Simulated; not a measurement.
# CH7SbSi: single points with varied inputs, part 2 of 2

Gaussian basis; the settings change from run to run. The steps go on from the part before.

**7. LC-wPBE/def2-SVPD**

Set apart from the defaults: charge +1, multiplicity 2, restricted open-shell orbitals, the search for lower states set to off.

Contents of in.yaml:

```yaml
crystal:
  periodic: [false, false, false]
  atoms:
    - {symbol: C, position_ang: [-0.973403, 1.240859, -0.736081]}
    - {symbol: Sb, position_ang: [-0.667203, -0.893588, -0.971156]}
    - {symbol: Si, position_ang: [0.816725, -1.083587, 1.119352]}
    - {symbol: H, position_ang: [-0.036479, 1.751024, -0.521531]}
    - {symbol: H, position_ang: [-1.675717, 1.401781, 0.081707]}
    - {symbol: H, position_ang: [-1.405132, 1.633057, -1.656398]}
    - {symbol: H, position_ang: [0.718025, -0.717347, -1.961558]}
    - {symbol: H, position_ang: [1.537969, -2.384488, 1.122521]}
    - {symbol: H, position_ang: [-0.042658, -1.020660, 2.333198]}
    - {symbol: H, position_ang: [1.810973, 0.021750, 1.192945]}
basis:
  gaussian: {orbitals: def2-SVPD}
total_charge: 1
magnetization: {spin_polarized: false, initial_magnetization: 1}
hamiltonian: {xc: {name: LC-wPBE}}
scf: {lower_state_search: off}
output: {forces: true}
```

Command:

```sh
$ dft run in.yaml --threads 4 --pin off --events-out ev --progress --plain --max-ram 10444MiB
```

Output:

```text
Functional definition: LC-wPBE
  name "LC-wPBE"
  cite "Vydrov & Scuseria, J. Chem. Phys. 125, 234109 (2006) doi:10.1063/1.2409292"
  cite "Heyd & Scuseria, J. Chem. Phys. 120, 7274 (2004) doi:10.1063/1.1668634"
  cite "Ernzerhof & Perdew, J. Chem. Phys. 109, 3313 (1998) doi:10.1063/1.476928"
  cite "Perdew, Burke & Ernzerhof, Phys. Rev. Lett. 77, 3865 (1996) doi:10.1103/PhysRevLett.77.3865"
  parent pbe
  parameter omega = 0.4/bohr
  exchange = pbe_x_sr(omega) + exact_x_lr(omega)
  correlation = pbe_c
these checks for a lower state are left out or cut short: stability, starts, cluster_reference, orbital_swaps, neighbouring_geometries, increment
1209 factors; their error is unknown
644 factors; integrals over basis functions are off by at most 1.6e-5 eV
mean field evaluation 1: about -15546.7698 eV, gradient 4.2e1 eV
mean field evaluation 2: about -15546.8833 eV, gradient 3.8e1 eV
mean field evaluation 4: about -15551.7443 eV, gradient 7.4e-1 eV
mean field evaluation 8: about -15551.7225 eV, gradient 1.8e-1 eV
mean field evaluation 16: about -15551.7227 eV, gradient 9.4e-4 eV
mean field -15551.72274589 eV, -571.5152695750 hartree, gradient 5.3e-6 eV, S^2 0.750000; 0 other end points of the search recorded, 0 dependent functions left out
the calculation of the forces begins
reference -15551.72274589 eV, -571.5152695753 hartree; 25, 24 occupied and 107, 108 virtual orbitals, 1209 factors
Total energy: -15551.72274589 eV, -571.5152695753 hartree
Atom 0 at    -0.973403     1.240859    -0.736081 Å, force    -1.081974    -0.756881    -0.422366 eV/Å
Atom 1 at    -0.667203    -0.893588    -0.971156 Å, force     1.681060     1.786910     0.321295 eV/Å
Atom 2 at     0.816725    -1.083587     1.119352 Å, force     0.376602    -1.055586     1.723756 eV/Å
Atom 3 at    -0.036479     1.751024    -0.521531 Å, force     0.545879    -0.203426    -0.005521 eV/Å
Atom 4 at    -1.675717     1.401781     0.081707 Å, force    -0.165304     0.060389     0.169911 eV/Å
Atom 5 at    -1.405132     1.633057    -1.656398 Å, force    -0.063501     0.235322    -0.157523 eV/Å
Atom 6 at     0.718025    -0.717347    -1.961558 Å, force    -0.623887    -0.395904    -0.346043 eV/Å
Atom 7 at     1.537969    -2.384488     1.122521 Å, force    -0.174876     0.044420    -0.327229 eV/Å
Atom 8 at    -0.042658    -1.020660     2.333198 Å, force    -0.196811     0.070757    -0.295777 eV/Å
Atom 9 at     1.810973     0.021750     1.192945 Å, force    -0.297187     0.213999    -0.660503 eV/Å
Dipole moment:    -0.014680     0.121044     0.021025 e Å
Checks for a lower state left out: stability, starts, cluster_reference, orbital_swaps, neighbouring_geometries, increment
```

It took 2.1 s on 4 threads of Arm Neoverse V2, shared host.

Largest force 2.474 eV/Å.

**8. RPBE/STO-3G**

This run has unrestricted orbitals, a grid of angular degree 47, finite nuclei, D3(BJ) dispersion.

in.yaml, as its differences from that of step 7:

```diff
@@ -14,7 +14,4 @@
 basis:
-  gaussian: {orbitals: def2-SVPD}
-total_charge: 1
-magnetization: {spin_polarized: false, initial_magnetization: 1}
-hamiltonian: {xc: {name: LC-wPBE}}
-scf: {lower_state_search: off}
-output: {forces: true}
+  gaussian: {orbitals: STO-3G, final_grid: {core_spheres: 20, valence_spheres: 16, degree: 47}, nuclear_model: gaussian}
+magnetization: {spin_polarized: true, initial_magnetization: 0}
+hamiltonian: {xc: {name: RPBE}, dispersion: d3bj}
```

Launched as before.

Output:

```text
Functional definition: RPBE
  name "RPBE"
  cite "Hammer, Hansen & Nørskov, Phys. Rev. B 59, 7413 (1999) doi:10.1103/PhysRevB.59.7413"
  cite "Perdew, Burke & Ernzerhof, Phys. Rev. Lett. 77, 3865 (1996) doi:10.1103/PhysRevLett.77.3865"
  parameter kappa = 0.804
  parameter beta = 0.06672455060314922
  exchange = rpbe_x(kappa = kappa, mu = beta*pi^2/3)
  correlation = pbe_c(beta = beta)
536 factors; integrals over basis functions are off by at most 3.6e-5 eV
mean field evaluation 1: about -179080.1171 eV, gradient 1.2e1 eV
mean field evaluation 2: about -179079.8021 eV, gradient 1.3e1 eV
mean field evaluation 4: about -179081.2306 eV, gradient 4.7e-1 eV
mean field evaluation 8: about -179081.1373 eV, gradient 1.2e-2 eV
mean field -179081.13729942 eV, -6581.1104101992 hartree, gradient 1.9e-5 eV, S^2 0.000000; 0 other end points of the search recorded, 0 dependent functions left out
reference -179081.13732689 eV, -6581.1104112085 hartree; 39, 39 occupied and 9, 9 virtual orbitals, 536 factors
Total energy: -179082.63221847 eV, -6581.1653474608 hartree
```

Wall time 1.1 s (4 threads of Arm Neoverse V2, shared host).

⟨S²⟩ 0.000.

**9. PBE/def2-TZVPD**

Set apart from the defaults: charge +1, multiplicity 2, restricted open-shell orbitals, D4 dispersion, high accuracy.

in.yaml, as its differences from that of step 8:

```diff
@@ -14,4 +14,7 @@
 basis:
-  gaussian: {orbitals: STO-3G, final_grid: {core_spheres: 20, valence_spheres: 16, degree: 47}, nuclear_model: gaussian}
-magnetization: {spin_polarized: true, initial_magnetization: 0}
-hamiltonian: {xc: {name: RPBE}, dispersion: d3bj}
+  gaussian: {orbitals: def2-TZVPD}
+total_charge: 1
+magnetization: {spin_polarized: false, initial_magnetization: 1}
+hamiltonian: {xc: {name: PBE}, dispersion: d4}
+accuracy: high
+output: {forces: true}
```

Same command.

Output:

```text
Functional definition: PBE
  name "PBE"
  cite "Perdew, Burke & Ernzerhof, Phys. Rev. Lett. 77, 3865 (1996) doi:10.1103/PhysRevLett.77.3865"
  parent pbe
  parameter kappa = 0.804
  parameter beta = 0.06672455060314922
  exchange = pbe_x(kappa = kappa, mu = beta*pi^2/3)
  correlation = pbe_c(beta = beta)
3607 factors; integrals over basis functions are off by at most 3.8e-9 eV
mean field evaluation 1: about -15534.5054 eV, gradient 8.4e1 eV
mean field evaluation 2: about -15534.4944 eV, gradient 8.4e1 eV
mean field evaluation 4: about -15549.2989 eV, gradient 2.9e1 eV
mean field evaluation 8: about -15552.1953 eV, gradient 6.4e-1 eV
mean field evaluation 16: about -15552.1973 eV, gradient 3.3e-3 eV
mean field evaluation 32: about -15550.6432 eV, gradient 4.0e0 eV
mean field evaluation 64: about -15552.0061 eV, gradient 5.3e0 eV
mean field -15552.19728105 eV, -571.5327084208 hartree, gradient 5.1e-8 eV, S^2 0.750000; 4 other end points of the search recorded, 0 dependent functions left out
the calculation of the forces begins
reference -15552.19728604 eV, -571.5327086039 hartree; 25, 24 occupied and 174, 175 virtual orbitals, 3607 factors
Total energy: -15552.38314794 eV, -571.5395389027 hartree
Atom 0 at    -0.973403     1.240859    -0.736081 Å, force    -1.042034    -0.163316    -0.280978 eV/Å
Atom 1 at    -0.667203    -0.893588    -0.971156 Å, force     0.912771     1.134709     0.154541 eV/Å
Atom 2 at     0.816725    -1.083587     1.119352 Å, force     0.457807    -0.990426     1.696617 eV/Å
Atom 3 at    -0.036479     1.751024    -0.521531 Å, force     0.592827    -0.208663    -0.035808 eV/Å
Atom 4 at    -1.675717     1.401781     0.081707 Å, force    -0.177326    -0.034271     0.155813 eV/Å
Atom 5 at    -1.405132     1.633057    -1.656398 Å, force    -0.059523     0.186683    -0.200076 eV/Å
Atom 6 at     0.718025    -0.717347    -1.961558 Å, force    -0.218925    -0.251824    -0.465837 eV/Å
Atom 7 at     1.537969    -2.384488     1.122521 Å, force    -0.089818    -0.091011    -0.286185 eV/Å
Atom 8 at    -0.042658    -1.020660     2.333198 Å, force    -0.259568     0.059860    -0.154392 eV/Å
Atom 9 at     1.810973     0.021750     1.192945 Å, force    -0.116211     0.358258    -0.583696 eV/Å
Dipole moment:     0.015531     0.163134     0.071781 e Å
```

Wall time 16 s (4 threads of Arm Neoverse V2, shared host); peak memory 1.2 GiB.

Largest force 2.017 eV/Å.

**10. B3LYP5/def2-TZVPP**

Set apart from the defaults: charge +1, multiplicity 2, atoms shaken by 0.03 Å, high accuracy.

Contents of in.yaml:

```yaml
crystal:
  periodic: [false, false, false]
  atoms:
    - {symbol: C, position_ang: [-0.937018, 1.201358, -0.700127]}
    - {symbol: Sb, position_ang: [-0.608529, -0.875485, -0.991204]}
    - {symbol: Si, position_ang: [0.818539, -1.014745, 1.144412]}
    - {symbol: H, position_ang: [-0.017794, 1.708350, -0.516572]}
    - {symbol: H, position_ang: [-1.714899, 1.341143, 0.066243]}
    - {symbol: H, position_ang: [-1.380499, 1.670758, -1.675024]}
    - {symbol: H, position_ang: [0.768009, -0.709027, -1.963269]}
    - {symbol: H, position_ang: [1.575460, -2.387980, 1.104666]}
    - {symbol: H, position_ang: [-0.013588, -0.998800, 2.317631]}
    - {symbol: H, position_ang: [1.801468, 0.013708, 1.178361]}
basis:
  gaussian: {orbitals: def2-TZVPP}
total_charge: 1
magnetization: {spin_polarized: true, initial_magnetization: 1}
hamiltonian: {xc: {name: B3LYP5}}
accuracy: high
output: {forces: true}
```

Same command.

Output:

```text
Functional definition: B3LYP5
  name "B3LYP5"
  cite "Stephens, Devlin, Chabalowski & Frisch, J. Phys. Chem. 98, 11623 (1994) doi:10.1021/j100096a001"
  cite "Becke, Phys. Rev. A 38, 3098 (1988) doi:10.1103/PhysRevA.38.3098"
  cite "Lee, Yang & Parr, Phys. Rev. B 37, 785 (1988) doi:10.1103/PhysRevB.37.785"
  cite "Vosko, Wilk & Nusair, Can. J. Phys. 58, 1200 (1980) doi:10.1139/p80-159"
  parameter a0 = 0.2
  parameter ax = 0.72
  parameter ac = 0.81
  exchange = (1 - a0 - ax)*slater_x + ax*b88_x + a0*exact_x
  correlation = (1 - ac)*vwn5_c + ac*lyp_c
4081 factors; integrals over basis functions are off by at most 3.0e-8 eV
mean field evaluation 1: about -15542.6015 eV, gradient 5.3e1 eV
mean field evaluation 2: about -15509.5177 eV, gradient 8.1e1 eV
mean field evaluation 4: about -15555.9037 eV, gradient 5.0e0 eV
mean field evaluation 8: about -15556.0659 eV, gradient 4.0e-1 eV
mean field evaluation 16: about -15556.0671 eV, gradient 1.8e-3 eV
mean field evaluation 32: about -15556.0671 eV, gradient 2.7e-7 eV
mean field -15556.06707733 eV, -571.6749208110 hartree, gradient 3.9e-8 eV, S^2 0.753319; 2 other end points of the search recorded, 0 dependent functions left out
the calculation of the forces begins
reference -15556.06712434 eV, -571.6749225386 hartree; 25, 24 occupied and 196, 197 virtual orbitals, 4081 factors
Total energy: -15556.06712434 eV, -571.6749225386 hartree
Atom 0 at    -0.937018     1.201358    -0.700127 Å, force    -2.948821     1.021580    -2.299333 eV/Å
Atom 1 at    -0.608529    -0.875485    -0.991204 Å, force     0.737914     0.582145     0.115884 eV/Å
Atom 2 at     0.818539    -1.014745     1.144412 Å, force     1.125289    -3.218101     1.165760 eV/Å
Atom 3 at    -0.017794     1.708350    -0.516572 Å, force     0.842377     0.165143     0.343691 eV/Å
Atom 4 at    -1.714899     1.341143     0.066243 Å, force     0.560072    -0.003255    -0.108371 eV/Å
Atom 5 at    -1.380499     1.670758    -1.675024 Å, force     0.810647    -0.798071     1.656445 eV/Å
Atom 6 at     0.768009    -0.709027    -1.963269 Å, force    -0.141246    -0.199776    -0.529078 eV/Å
Atom 7 at     1.575460    -2.387980     1.104666 Å, force    -0.780679     1.141196    -0.212063 eV/Å
Atom 8 at    -0.013588    -0.998800     2.317631 Å, force    -0.679237     0.164285     0.378739 eV/Å
Atom 9 at     1.801468     0.013708     1.178361 Å, force     0.473684     1.144854    -0.511674 eV/Å
Dipole moment:    -0.017425     0.171014     0.074203 e Å
```

Wall time 23 s (4 threads of Arm Neoverse V2, shared host); peak memory 1.7 GiB.

Largest force 3.876 eV/Å, ⟨S²⟩ 0.753.

**11. The runs in one table**

| level | charge | multiplicity | geometry | functions | energy (eV) | time |
| --- | --- | --- | --- | --- | --- | --- |
| wB97M-V/STO-3G | 0 | 1 | relaxed | 48 | -179092.814 | 1.8 s |
| r2SCANh/def2-TZVP | 0 | 1 | relaxed | 160 | -15567.677 | 2.5 s |
| r2SCAN0/def2-TZVP | 1 | 2 | relaxed | 160 | -15558.242 | 21 s |
| SVWN5/ANO-RCC-VTZP | 0 | 1 | relaxed | 230 | -175468.796 | 3.1 s |
| CAM-B3LYP/def2-SVP | 0 | 1 | relaxed, point charge | 93 | -15561.816 | 0.65 s |
| LC-wPBE/def2-SVPD | 1 | 2 | relaxed | 132 | -15551.723 | 2.1 s |
| RPBE/STO-3G | 0 | 1 | relaxed | 48 | -179082.632 | 1.1 s |
| PBE/def2-TZVPD | 1 | 2 | relaxed | 199 | -15552.383 | 16 s |
| B3LYP5/def2-TZVPP | 1 | 2 | shaken | 221 | -15556.067 | 23 s |

**12. Outcome**

This closing draws on all 2 parts.

| quantity | value |
| --- | --- |
| runs | 9 |
| quickest | CAM-B3LYP/def2-SVP, 0.65 s |
| slowest | B3LYP5/def2-TZVPP, 23 s |
| spread of total energies, same state and geometry | 163525.1 eV |

What this shows: Run time spans a factor of 35, from CAM-B3LYP/def2-SVP to B3LYP5/def2-TZVPP. The jobs differ in tasks and options as well as level. Total energies at one charge and spin differ by 163525 eV between levels, so only differences within one level mean anything. At the PBE0-D4/def2-TZVP geometry and in the same state, runs without warnings or point charges leave forces up to 0.10 eV/Å (r2SCANh/def2-TZVP).
